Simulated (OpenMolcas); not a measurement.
# Rh⁴⁺ among point charges: CASSCF and CASPT2 levels and susceptibility

How does a field of 6 point charges split the states of Rh⁴⁺, and what χT follows?

Method: state-averaged CASSCF and CASPT2, spin-orbit coupling by RASSI with atomic mean-field integrals. Code: OpenMolcas 26.06.

## (1) What is computed

| Item | Value |
| --- | --- |
| Species | Rh⁴⁺ (rhodium, Z = 45, 41 electrons) |
| Basis | ANO-RCC-VDZP [6s5p3d1f], 43 functions |
| Scalar Hamiltonian | DKH2, point nucleus |
| Inactive shells | 1s 2s 2p 3s 3p 3d 4s 4p |
| Active space | 5 electrons in 5 orbitals (4d) |
| Some configurations of this space | 4d5 |
| Orbitals | optimised for each spin and parity, averaged over all roots |

The outer shells:

4d5
```
4d [↑ ][↑ ][↑ ][↑ ][↑ ]
```

The ion sits among 6 point charges of -1.7 e arranged as a tetragonal octahedron (D4h), 1.89 Å from the ion, with the axial distance 2.136 Å.

The work runs as a chain of OpenMolcas steps in one folder; each step below is one input file. Labels, J, g values, rates, χT and fits are worked out afterwards by a script from the matrices that RASSI stores. The input lists half of the charges; inversion (Group=XYZ) makes the rest.

## (2) Basis and integrals

The input, a.inp:

```
&GATEWAY
Coord
1

Rh 0.0 0.0 0.0
Basis=ANO-RCC-VDZP
Group=XYZ
NoMove
AngMom=0.0 0.0 0.0
AMFI
XField
3 Angstrom 0
1.890000 0.000000 0.000000 -1.700000
0.000000 1.890000 0.000000 -1.700000
0.000000 0.000000 2.135700 -1.700000
&SEWARD
```

Started as:

```
$ OMP_NUM_THREADS=1 MOLCAS_MEM=1689 MOLCAS_PROJECT=a pymolcas a.inp > a.log
```

The log of the run:

```text
Basis set label: RH.ANO-RCC...6S5P3D1F.

      Electronic valence basis set:
      ------------------
      Associated Effective Charge  45.000000 au
      Associated Actual Charge     45.000000 au
      Nuclear Model: Point charge

      Shell  nPrim  nBasis  Cartesian Spherical Contaminant
         s      21       6        X
         p      18       5        X
         d      13       3                 X
         f       6       1                 X
                  Relativistic Douglas-Kroll-Hess integrals:
                    - DKH order of Hamiltonian: 2
                    - DKH order of Properties : 0
                  Atomic mean-field integrals
```

## (3) CASSCF: sextets of even parity, 1 root

The input, a.inp:

```
&RASSCF
FileOrb=start.orb
Symmetry=1
Spin=6
nActEl=5 0 0
Inactive=9 9
Ras2=5 0
CIRoot=1 1 1
SDav=1
CIMx=300
Iter=120 100
PrWF=0.3
OrbListing=Nothing
MaxOrb=0
>>> COPY $Project.JobIph JOB001
```

Started as:

```
$ OMP_NUM_THREADS=1 MOLCAS_MEM=1689 MOLCAS_PROJECT=a pymolcas a.inp > a.log
```

start.orb holds the contracted functions of the basis, ordered by shell, or the orbitals of the step before.

The log of the run:

```text
Wave function specifications:
      -----------------------------

      Number of closed shell electrons          36
      Number of electrons in active shells       5
      Max number of holes in RAS1 space          0
      Max nr of electrons in RAS3 space          0
      Number of inactive orbitals               18
      Number of active orbitals                  5
      Number of secondary orbitals              20
      Spin quantum number                      2.5
      State symmetry                             1
Orbital specifications:
      -----------------------

      Symmetry species                           1   2
                                                ag  au
      Frozen orbitals                            0   0
      Inactive orbitals                          9   9
      Active orbitals                            5   0
      RAS1 orbitals                              0   0
      RAS2 orbitals                              5   0
      RAS3 orbitals                              0   0
      Secondary orbitals                         7  13
      Deleted orbitals                           0   0
      Number of basis functions                 21  22
      Number of CSFs                             1
      Number of root(s) required                 1
      Iter CI   SX   CI       RASSCF       Energy    max ROT     max BLB   max BLB  Level Ln srch  Step   QN
          iter iter root      energy       change     param      element    value   shift minimum  type update
 Nr of preliminary CI iterations:   1
      Total energies have been shifted. Add                -4000.00 au
        1   1    6    1  -787.44417392    0.00E+00   2.32E-01*  14  21 1  4.90E-01*  0.00   0.00    SX    NO
        2   1    7    1  -787.94021465   -4.96E-01* -1.87E-02    9  15 2  1.70E-01*  0.14   0.00    SX    NO
        3   1    6    1  -787.95312004   -1.29E-02*  1.02E-02   14  21 1  1.60E-02*  0.10   0.00    SX    NO
        4   1    5    1  -787.95376850   -6.48E-04*  2.30E-03    9  15 2  9.43E-03*  0.12   0.00    SX    NO
        5   1    5    1  -787.95382485   -5.64E-05*  6.77E-04    8  14 2 -2.07E-03*  0.11   0.77    QN   YES
        6   1    4    1  -787.95383090   -6.05E-06*  2.89E-05    9  15 2  9.89E-05   0.11   1.01    QN   YES
        7   1    3    1  -787.95383091   -9.76E-09   3.98E-06    9  15 2  1.81E-05   0.11   1.16    QN   YES
      Convergence after  7 iterations
        8   1    3    1  -787.95383091   -1.96E-10   3.98E-06    9  12 2 -5.21E-07   0.11   1.16    QN   YES
      Natural orbitals and occupation numbers for root  1
      sym 1:   1.000000   1.000000   1.000000   1.000000   1.000000
::    RASSCF root number  1 Total energy:  -4787.95383091
```

## (4) CASSCF: quartets of even parity, 24 roots

The input, a.inp:

```
&RASSCF
FileOrb=start.orb
Symmetry=1
Spin=4
nActEl=5 0 0
Inactive=9 9
Ras2=5 0
CIRoot=24 24 1
SDav=24
CIMx=300
Iter=120 100
PrWF=0.3
OrbListing=Nothing
MaxOrb=0
>>> COPY $Project.JobIph JOB002
```

Started as:

```
$ OMP_NUM_THREADS=1 MOLCAS_MEM=1689 MOLCAS_PROJECT=a pymolcas a.inp > a.log
```

The log of the run, shortened:

```text
[...]
      Number of active orbitals                  5
[...]
      Spin quantum number                      1.5
[...]
      Active orbitals                            5   0
[...]
      Number of CSFs                            24
      Number of root(s) required                24
[...]
      Convergence after  7 iterations
[...]
      Natural orbitals and occupation numbers for root  1
      sym 1:   1.899945   1.000000   1.000000   1.000000   0.100055
      Natural orbitals and occupation numbers for root  2
      sym 1:   0.878512   1.744037   1.033824   1.089602   0.254025
      Natural orbitals and occupation numbers for root  3
      sym 1:   1.744037   1.033824   0.878512   1.089602   0.254025
::    RASSCF root number  1 Total energy:  -4787.83853968
::    RASSCF root number  2 Total energy:  -4787.83811627
::    RASSCF root number  3 Total energy:  -4787.83811627
[...]
::    RASSCF root number 21 Total energy:  -4787.72334826
::    RASSCF root number 22 Total energy:  -4787.71140128
::    RASSCF root number 23 Total energy:  -4787.70215991
::    RASSCF root number 24 Total energy:  -4787.70215991
```

## (5) Reference wave functions, doublets of even parity, 75 roots

The input, a.inp:

```
&RASSCF
FileOrb=start.orb
Symmetry=1
Spin=2
nActEl=5 0 0
Inactive=9 9
Ras2=5 0
CIRoot=75 75 1
SDav=75
CIMx=300
Iter=120 100
PrWF=0.3
OrbListing=Nothing
MaxOrb=0
>>> COPY $Project.JobIph JOB003
```

Started as:

```
$ OMP_NUM_THREADS=1 MOLCAS_MEM=1689 MOLCAS_PROJECT=a pymolcas a.inp > a.log
```

The log of the run, shortened:

```text
[...]
      Number of active orbitals                  5
[...]
      Spin quantum number                      0.5
[...]
      Active orbitals                            5   0
[...]
      Number of CSFs                            75
      Number of root(s) required                75
[...]
      Convergence after  7 iterations
[...]
      Natural orbitals and occupation numbers for root  1
      sym 1:   0.151838   1.846387   1.053289   1.846387   0.102099
      Natural orbitals and occupation numbers for root  2
      sym 1:   1.728835   1.777026   0.107400   1.078616   0.308123
      Natural orbitals and occupation numbers for root  3
      sym 1:   1.728835   0.107400   1.078616   1.777026   0.308123
::    RASSCF root number  1 Total energy:  -4787.79265785
::    RASSCF root number  2 Total energy:  -4787.78587607
::    RASSCF root number  3 Total energy:  -4787.78587607
[...]
::    RASSCF root number 27 Total energy:  -4787.71793787
::    RASSCF root number 28 Total energy:  -4787.71569405
::    RASSCF root number 29 Total energy:  -4787.71525412
::    RASSCF root number 30 Total energy:  -4787.71518330
```

## (6) RASSI: spin-orbit coupling between the states

The input, a.inp:

```
&RASSI
NrOfJobIphs=3 1 24 75
1
1 2 3 4 5 6 7 8 9 10 11 12 13 14 15 16 17 18 19 20 21 22 23 24
1 2 3 4 5 6 7 8 9 10 11 12 13 14 15 16 17 18 19 20 21 22 23 24 25 26 27
28 29 30 31 32 33 34 35 36 37 38 39 40 41 42 43 44 45 46 47 48 49 50 51
52 53 54 55 56 57 58 59 60 61 62 63 64 65 66 67 68 69 70 71 72 73 74 75
IphNames
JOB001
JOB002
JOB003
EJob
SpinOrbit
DIPRint=1.0
SOCoupling=1000.0
Subsets=2
Property=9
'ANGMOM' 1 'ANGMOM' 2 'ANGMOM' 3 'MLTPL  1' 1 'MLTPL  1' 2 'MLTPL  1' 3
'AMFI' 1 'AMFI' 2 'AMFI' 3
SOProperty=3
'ANGMOM' 1 'ANGMOM' 2 'ANGMOM' 3
```

The log of the run:

```text
SPIN-FREE ENERGIES:
  (Shifted by EMIN (a.u.) =      -4787.9538309093)

 SF State       Relative EMIN(au)   Rel lowest level(eV)    D:o, cm**(-1)      L_eff

     1             0.0000000000        0.0000000000              0.0000         0.0
     2             0.1152912286        3.1372341519          25303.4999         3.3
     3             0.1157146385        3.1487557215          25396.4276         3.4
     4             0.1157146385        3.1487557215          25396.4276         3.4
     5             0.1306320602        3.5546794465          28670.4233         3.8
     6             0.1306320602        3.5546794465          28670.4233         3.8
     7             0.1340625564        3.6480280027          29423.3301         3.9
     8             0.1370260378        3.7286684403          30073.7391         4.0
     9             0.1378067018        3.7499113904          30245.0751         4.0
    10             0.1382337434        3.7615317848          30338.7999         4.0
    11             0.1559989611        4.2449479837          34237.8145         2.5
    12             0.1559989611        4.2449479837          34237.8145         2.5
    26             0.1611730547        4.3857422437          35373.3968         5.0
    13             0.1641173688        4.4658611132          36019.5990         2.1
    27             0.1679548416        4.5702840658          36861.8269         5.2
    28             0.1679548416        4.5702840658          36861.8269         5.2
    14             0.1689536225        4.5974622788          37081.0340         2.0
    15             0.1698808419        4.6226932049          37284.5352         2.0
    17             0.1780139883        4.8440073925          39069.5545         2.1
    16             0.1780139883        4.8440073925          39069.5545         2.1
    29             0.1799254300        4.8960203717          39489.0674         5.6
    30             0.1804008495        4.9089571953          39593.4099         5.4
    18             0.1810489532        4.9265929946          39735.6523         2.3
    31             0.1818452171        4.9482604397          39910.4120         5.4
    32             0.1818452171        4.9482604397          39910.4120         5.4
    33             0.1830944187        4.9822529463          40184.5800         5.3
    34             0.1881191827        5.1189837416          41287.3883         5.6
    35             0.1881191827        5.1189837416          41287.3883         5.6
    36             0.1885499003        5.1307041628          41381.9199         5.7
    37             0.1902985597        5.1782876110          41765.7062         5.7
    38             0.1970564621        5.3621795018          43248.8944         6.0
    39             0.2054956161        5.5918205822          45101.0746         4.1
    40             0.2054956161        5.5918205822          45101.0746         4.1
    41             0.2066213031        5.6224520842          45348.1343         4.6
    42             0.2120885094        5.7712223476          46548.0474         3.4
    43             0.2125849182        5.7847303199          46656.9966         3.8
    44             0.2143403633        5.8324984135          47042.2722         4.0
    45             0.2143403633        5.8324984135          47042.2722         4.0
    46             0.2211558170        6.0179563569          48538.0914         3.7
    47             0.2227705821        6.0618963539          48892.4914         4.0
Eigenvalues of complex Hamiltonian:
   -----------------------------------
  (Shifted by EMIN (a.u.) =      -4787.9538309093)

 SO State       Relative EMIN(au)   Rel lowest level(eV)    D:o, cm**(-1)     J-value

     1            -0.0017850714        0.0000000000              0.0000         2.5
     2            -0.0017850714        0.0000000000              0.0000         2.5
     3            -0.0017684622        0.0004519568              3.6453         2.1
     4            -0.0017684622        0.0004519568              3.6453         2.1
     5            -0.0017325971        0.0014278974             11.5168         1.2
     6            -0.0017325971        0.0014278974             11.5168         1.2
     7             0.1101802468        3.0467315191          24573.5469         3.1
     8             0.1101802468        3.0467315191          24573.5469         3.1
     9             0.1104389282        3.0537705977          24630.3209         2.9
    10             0.1104389282        3.0537705977          24630.3209         2.9
    11             0.1125993257        3.1125580084          25104.4734         3.1
    12             0.1125993257        3.1125580084          25104.4734         3.1
    13             0.1135182626        3.1375635551          25306.1567         2.5
    14             0.1135182626        3.1375635551          25306.1567         2.5
    15             0.1155972661        3.1941361221          25762.4452         2.8
    16             0.1155972661        3.1941361221          25762.4452         2.8
    17             0.1162260296        3.2112456495          25900.4429         2.1
    18             0.1162260296        3.2112456495          25900.4429         2.1
    19             0.1259495695        3.4758366484          28034.5132         3.1
    20             0.1259495695        3.4758366484          28034.5132         3.1
    21             0.1272782716        3.5119924754          28326.1296         3.5
    22             0.1272782716        3.5119924754          28326.1296         3.5
    23             0.1282461431        3.5383295999          28538.5529         3.4
    24             0.1282461431        3.5383295999          28538.5529         3.4
    25             0.1310311434        3.6141133198          29149.7898         3.5
    26             0.1310311434        3.6141133198          29149.7898         3.5
    27             0.1320895914        3.6429151566          29382.0923         3.8
    28             0.1320895914        3.6429151566          29382.0923         3.8
    29             0.1322316404        3.6467805072          29413.2684         3.9
    30             0.1322316404        3.6467805072          29413.2684         3.9
    31             0.1349975246        3.7220440514          30020.3098         4.1
    32             0.1349975246        3.7220440514          30020.3098         4.1
    33             0.1354106751        3.7332864489          30110.9859         4.2
    34             0.1354106751        3.7332864489          30110.9859         4.2
    35             0.1356487364        3.7397644251          30163.2343         4.0
    36             0.1356487364        3.7397644251          30163.2343         4.0
    37             0.1358027529        3.7439554274          30197.0370         2.4
    38             0.1358027529        3.7439554274          30197.0370         2.4
    39             0.1364641627        3.7619533069          30342.1997         4.1
    40             0.1364641627        3.7619533069          30342.1997         4.1
    41             0.1370434373        3.7777161712          30469.3358         2.1
Weights of the five most important spin-orbit-free states for each spin-orbit state.

 SO State  Total energy (au)           Spin-free states, spin, and weights
 -------------------------------------------------------------------------------------------------------
    1        -0.001785       1 2.5  0.9878    2 1.5  0.0039   18 1.5  0.0034   16 1.5  0.0010   17 1.5  0.0010
    2        -0.001785       1 2.5  0.9878    2 1.5  0.0039   18 1.5  0.0034   17 1.5  0.0010   16 1.5  0.0010
    3        -0.001768       1 2.5  0.9880    2 1.5  0.0026   18 1.5  0.0023   16 1.5  0.0016   17 1.5  0.0016
    4        -0.001768       1 2.5  0.9880    2 1.5  0.0026   18 1.5  0.0023   17 1.5  0.0016   16 1.5  0.0016
    5        -0.001733       1 2.5  0.9885   17 1.5  0.0028   16 1.5  0.0028    4 1.5  0.0021    3 1.5  0.0021
    6        -0.001733       1 2.5  0.9885   16 1.5  0.0028   17 1.5  0.0028    3 1.5  0.0021    4 1.5  0.0021
    7         0.110180       2 1.5  0.3631    3 1.5  0.2926    4 1.5  0.2926   11 1.5  0.0112   12 1.5  0.0112
    8         0.110180       2 1.5  0.3631    4 1.5  0.2926    3 1.5  0.2926   11 1.5  0.0112   12 1.5  0.0112
    9         0.110439       2 1.5  0.4227    3 1.5  0.2408    4 1.5  0.2408   26 0.5  0.0205   13 1.5  0.0113
   10         0.110439       2 1.5  0.4227    4 1.5  0.2408    3 1.5  0.2408   26 0.5  0.0205   13 1.5  0.0113
   11         0.112599       3 1.5  0.4467    4 1.5  0.4467    2 1.5  0.0685   13 1.5  0.0046   46 0.5  0.0045
   12         0.112599       3 1.5  0.4467    4 1.5  0.4467    2 1.5  0.0685   13 1.5  0.0046   46 0.5  0.0045
```

These steps: 24 s of run time, 1 thread of Arm Neoverse V1, shared host.

Spin-free states, with their symmetry labels:

```
state  degeneracy  E (cm-1)  free-ion L (%)
  6A1           1         0         S (100)
  4A2           1     25303          G (68)
   4E           2     25396          G (66)
   4E           2     28670          G (89)
  4B1           1     29423          G (95)
  4B2           1     30074         G (100)
  4A1           1     30245         G (100)
  4A1           1     30339         G (100)
   4E           2     34238          D (70)
  2B2           1     35373          I (47)
  4B1           1     36020          D (91)
   2E           2     36862          I (57)
  4B2           1     37081          D (99)
  4A1           1     37285         D (100)
   4E           2     39070          P (65)
  2A2           1     39489          I (75)
  2B1           1     39593          I (73)
  4A2           1     39736          P (68)
   2E           2     39910          I (70)
  2B2           1     40185          I (69)
   2E           2     41287          I (81)
  2A1           1     41382          I (83)
  2B1           1     41766          I (81)
  2A1           1     43249          I (99)
```

With spin-orbit coupling:

```csv
E (cm-1),Degeneracy,Label,2S+1,g
0.0,2,E1/2,6,2.00 5.99 5.99
3.6,2,E3/2,6,0.31 0.31 5.97
11.5,2,E3/2,6,0.31 0.31 9.97
24574,2,E1/2,4,3.72 3.93 3.93
24630,2,E3/2,4,2.07 2.68 2.68
25104,2,E1/2,4,0.47 2.42 2.42
25306,2,E3/2,4,0.41 0.41 0.60
25762,2,E3/2,4,0.10 2.07 2.07
25900,2,E1/2,4,0.94 2.45 2.45
28035,2,E3/2,4,2.13 2.36 2.36
28326,2,E3/2,4,2.39 3.48 3.48
28539,2,E1/2,4,0.61 0.61 3.08
29150,2,E1/2,4,0.01 0.01 7.97
29382,2,E1/2,4,0.35 0.35 4.06
29413,2,E3/2,4,1.45 3.57 3.57
30020,2,E3/2,4,1.16 4.39 4.39
30111,2,E1/2,4,1.05 2.69 2.69
30163,2,E1/2,4,0.66 0.66 4.96
30197,2,E3/2,4,0.57 0.57 5.02
30342,2,E3/2,4,0.13 0.13 5.75
30469,2,E1/2,4,2.00 3.64 3.64
33067,2,E1/2,4,3.37 3.37 3.53
33671,2,E1/2,4,0.37 3.21 3.21
34237,2,E3/2,4,0.90 0.90 2.91
```

The table of states holds 24 of 76 computed; the rest, higher up, is left out. Principal g values are given for doublets only; a zero marks a field direction without first-order Zeeman splitting.

Powder χT (cm³ K/mol): 3.63 at 2 K, 4.11 at 5 K, 4.27 at 10 K, 4.34 at 20 K, 4.36 at 50 K, 4.36 at 100 K, 4.36 at 150 K, 4.37 at 200 K, 4.37 at 250 K, 4.37 at 300 K.

Orbitals of the lowest block (energies include the constant potential of the surroundings):

```
shell     space  energy (hartree)  mean occupation  ⟨r²⟩ (bohr²)
   1s  inactive         -856.6572            2.000       0.00140
   2s  inactive         -126.5604            2.000        0.0236
   2p  inactive         -113.1677            6.000        0.0187
   3s  inactive          -23.2779            2.000         0.173
   3p  inactive          -18.7475            6.000         0.175
   3d  inactive          -11.4813           10.000         0.163
   4s  inactive           -2.8876            2.000          1.08
   4p  inactive           -1.4763            6.000          1.28
   4d      RAS2                              5.000          2.00
```

(Continued in part 2 of 2.)
